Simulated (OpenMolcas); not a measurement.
# Au³⁺ among point charges: CASSCF and CASPT2 levels and susceptibility, part 2 of 2

Aim: the splitting of the states of Au³⁺ in the field of 6 point charges, its lowest levels with spin-orbit coupling and its magnetic susceptibility.

OpenMolcas 26.06; ANO-RCC-VDZP, DKH2, active space 8 electrons in 5 orbitals (5d), orbitals: per spin and parity. Surroundings: 6 point charges of -1.7 e arranged as an octahedron (Oh), 1.91 Å from the ion. Earlier steps stand in the parts before.

### Step 6. CASPT2: IPEA 0.25, imaginary shift 0.1 (closed shells correlated: 5s 5p)

a.inp reads:

```
>>> COPY JOB001 $Project.JobIph
&CASPT2
Multistate=10 1 2 3 4 5 6 7 8 9 10
NoMult
Frozen=14 16
IPEA=0.25
Imaginary=0.1
MaxIter=60
WThr=0.0 0.3 0.05
PrWF=0.5
NoMix
>>> COPY JOB002 $Project.JobIph
&CASPT2
Multistate=15 1 2 3 4 5 6 7 8 9 10 11 12 13 14 15
NoMult
Frozen=14 16
IPEA=0.25
Imaginary=0.1
MaxIter=60
WThr=0.0 0.3 0.05
PrWF=0.5
NoMix
```

Output:

```text
Orbital specifications:
      -----------------------

      Symmetry species                           1   2
                                                ag  au
      Frozen orbitals                           14  16
      Inactive orbitals                          1   3
      Active orbitals                            5   0
      Secondary orbitals                         7  13
      Deleted orbitals                           0   0
      Number of basis functions                 27  32
Type of calculation                        SS-CASPT2
      Fock operator                              state-specific
      IPEA shift                                 0.25
      Real shift                                 0.00
      Imaginary shift                            0.10
      The input orbitals will be transformed to quasi-canonical
Reference energy:      -19000.0476005203
      E2 (Non-variational):      -0.2558278780
      Shift correction:          -0.0001392574
      E2 (Variational):          -0.2559671354
      Total energy:          -19000.3035676557
      Residual norm:              0.0000000627
      Reference weight:           0.94654
      Contributions to the CASPT2 correlation energy
      Active & Virtual Only:         -0.1391565900
      One Inactive Excited:          -0.0900740086
      Two Inactive Excited:          -0.0265972794
Reference energy:      -19000.0006465541
      E2 (Non-variational):      -0.2525154247
      Shift correction:          -0.0001361390
      E2 (Variational):          -0.2526515637
      Total energy:          -19000.2532981178
      Residual norm:              0.0000001563
      Reference weight:           0.94743
      Contributions to the CASPT2 correlation energy
      Active & Virtual Only:         -0.1367586958
      One Inactive Excited:          -0.0892948872
      Two Inactive Excited:          -0.0264618417
::    CASPT2 Root  1     Total energy: -19000.30356766
::    CASPT2 Root  2     Total energy: -19000.25329812
::    CASPT2 Root  3     Total energy: -19000.25480624
::    CASPT2 Root  4     Total energy: -19000.25467329
::    CASPT2 Root  5     Total energy: -19000.22547218
::    CASPT2 Root  6     Total energy: -19000.22546155
::    CASPT2 Root  7     Total energy: -19000.22562707
::    CASPT2 Root  8     Total energy: -19000.17868943
::    CASPT2 Root  9     Total energy: -19000.17928862
::    CASPT2 Root 10     Total energy: -19000.17885973
Orbital specifications:
      -----------------------

      Symmetry species                           1   2
                                                ag  au
      Frozen orbitals                           14  16
      Inactive orbitals                          1   3
      Active orbitals                            5   0
      Secondary orbitals                         7  13
      Deleted orbitals                           0   0
      Number of basis functions                 27  32
Type of calculation                        SS-CASPT2
      Fock operator                              state-specific
      IPEA shift                                 0.25
      Real shift                                 0.00
      Imaginary shift                            0.10
      The input orbitals will be transformed to quasi-canonical
Reference energy:      -18999.9793295884
      E2 (Non-variational):      -0.2642403076
      Shift correction:          -0.0002179127
      E2 (Variational):          -0.2644582203
      Total energy:          -19000.2437878087
      Residual norm:              0.0000005071
      Reference weight:           0.94205
      Contributions to the CASPT2 correlation energy
      Active & Virtual Only:         -0.1443288289
      One Inactive Excited:          -0.0902131710
      Two Inactive Excited:          -0.0296983078
Reference energy:      -18999.9793295884
      E2 (Non-variational):      -0.2642126837
      Shift correction:          -0.0002207832
      E2 (Variational):          -0.2644334668
      Total energy:          -19000.2437630552
      Residual norm:              0.0000005061
      Reference weight:           0.94201
      Contributions to the CASPT2 correlation energy
      Active & Virtual Only:         -0.1443059114
      One Inactive Excited:          -0.0902084646
      Two Inactive Excited:          -0.0296983076
::    CASPT2 Root  1     Total energy: -19000.24378781
::    CASPT2 Root  2     Total energy: -19000.24376306
::    CASPT2 Root  3     Total energy: -19000.19939801
::    CASPT2 Root  4     Total energy: -19000.19940634
::    CASPT2 Root  5     Total energy: -19000.19830648
::    CASPT2 Root  6     Total energy: -19000.19897471
::    CASPT2 Root  7     Total energy: -19000.17551428
::    CASPT2 Root  8     Total energy: -19000.17552636
::    CASPT2 Root  9     Total energy: -19000.17517612
::    CASPT2 Root 10     Total energy: -19000.13766210
::    CASPT2 Root 11     Total energy: -19000.13764180
::    CASPT2 Root 12     Total energy: -19000.13633843
::    CASPT2 Root 13     Total energy: -19000.13639218
::    CASPT2 Root 14     Total energy: -19000.13634620
::    CASPT2 Root 15     Total energy: -19000.04408111
```

This run: 2.6 s of run time, 1 thread of Intel Xeon Platinum 8488C (Sapphire Rapids), shared host.

SS-CASPT2: lowest energy less the reference's lowest, -0.2560 hartree; reference weights 0.941 to 0.947.

Spin-free states, with their symmetry labels:

```tsv
state	degeneracy	E (cm-1)	free-ion L (%)
3A2	1	0	F (100)
3T2	3	10822	F (100)
1E	2	13123	D (72)
3T1	3	17129	F (84)
1T2	3	22942	D (81)
1A1	1	22955	G (93)
3T1	3	27351	P (84)
1T1	3	28128	G (100)
1E	2	36414	G (72)
1T2	3	36698	G (81)
1A1	1	56951	S (93)
```

With spin-orbit coupling:

| E (cm-1) | Degeneracy | Label | 2S+1 |
| --- | --- | --- | --- |
| 0 | 3 | T2 | 3 |
| 7210 | 2 | E | 3 |
| 9780 | 3 | T1 | 3 |
| 12420 | 1 | A1 | 3 |
| 12520 | 2 | E | 3 |
| 15400 | 3 | T2 | 3 |
| 19050 | 1 | A2 | 3 |
| 22440 | 3 | T1 | 3 |
| 22990 | 3 | T2 | 3 |
| 26720 | 3 | T2 | 3 |
| 28940 | 1 | A1 | 1 |
| 31530 | 2 | E | 3 |
| 33380 | 1 | A1 | 3 |
| 34030 | 3 | T1 | 1 |
| 34850 | 2 | E | 3 |
| 36120 | 3 | T1 | 3 |
| 39030 | 3 | T2 | 1 |
| 45900 | 2 | E | 1 |
| 46190 | 3 | T2 | 1 |
| 68590 | 1 | A1 | 1 |

Powder χT (cm³ K/mol): 2.28 at 2 K, 2.28 at 5 K, 2.28 at 10 K, 2.28 at 20 K, 2.29 at 50 K, 2.30 at 100 K, 2.31 at 150 K, 2.32 at 200 K, 2.33 at 250 K, 2.34 at 300 K.

A ligand-field fit to the states below 45000 cm-1 gives 10Dq = 10643 cm-1, B = 857 cm-1 and C = 3451 cm-1 (C/B = 4.03), with a deviation of 342 cm-1.

### Step 7. The methods side by side

A. CASSCF
B. SS-CASPT2, IPEA 0.25, imaginary shift 0.1 (closed shells correlated: 5s 5p)

```tsv
method	ground state	first state of that spin (cm-1)	first gap with spin-orbit (cm-1)	χT at 300 K
A	3A2	3T2 10310	7282.5	2.38
B	3A2	3T2 10820	7206.4	2.34
```

### Step 8. Summary of results

This closing draws on all 2 parts.

| quantity | value |
| --- | --- |
| method | SS-CASPT2, IPEA 0.25, imaginary shift 0.1 (closed shells correlated: 5s 5p) |
| spin-free ground state | 3A2, 1-fold in its orbital part |
| first state of the same spin within the active space | 3T2 at 10800 cm⁻¹ |
| lowest level | 3-fold T2 |
| next level | 7206.4 cm⁻¹ |
| χT at 300 K | 2.34 cm³ K/mol |
| effective moment at 300 K | 4.33 μB |

Cost by method:

```tsv
method	time of its own steps	time with the reference
A. CASSCF	7.1 s	7.1 s
B. SS-CASPT2, IPEA 0.25, imaginary shift 0.1, +5s 5p	2.6 s	9.7 s
```

Times are of one thread on a shared host.

The spin-free ground state (3A2) comes to 100 % from free-ion F terms and keeps the highest spin of the shell. χT at 300 K is 2.34, against 1.00 cm³ K/mol for the spin alone, so orbital moment adds to it. A ligand-field fit to the states below 45000 cm-1 gives 10Dq = 10643 cm-1, B = 857 cm-1 and C = 3451 cm-1 (C/B = 4.03), with a deviation of 342 cm-1. CASPT2 does not keep the components of a term degenerate, and the means are used. The field of point charges can differ much from that of real complexes. Point charges carry no covalency, so the field is a model and not that of real ligands.
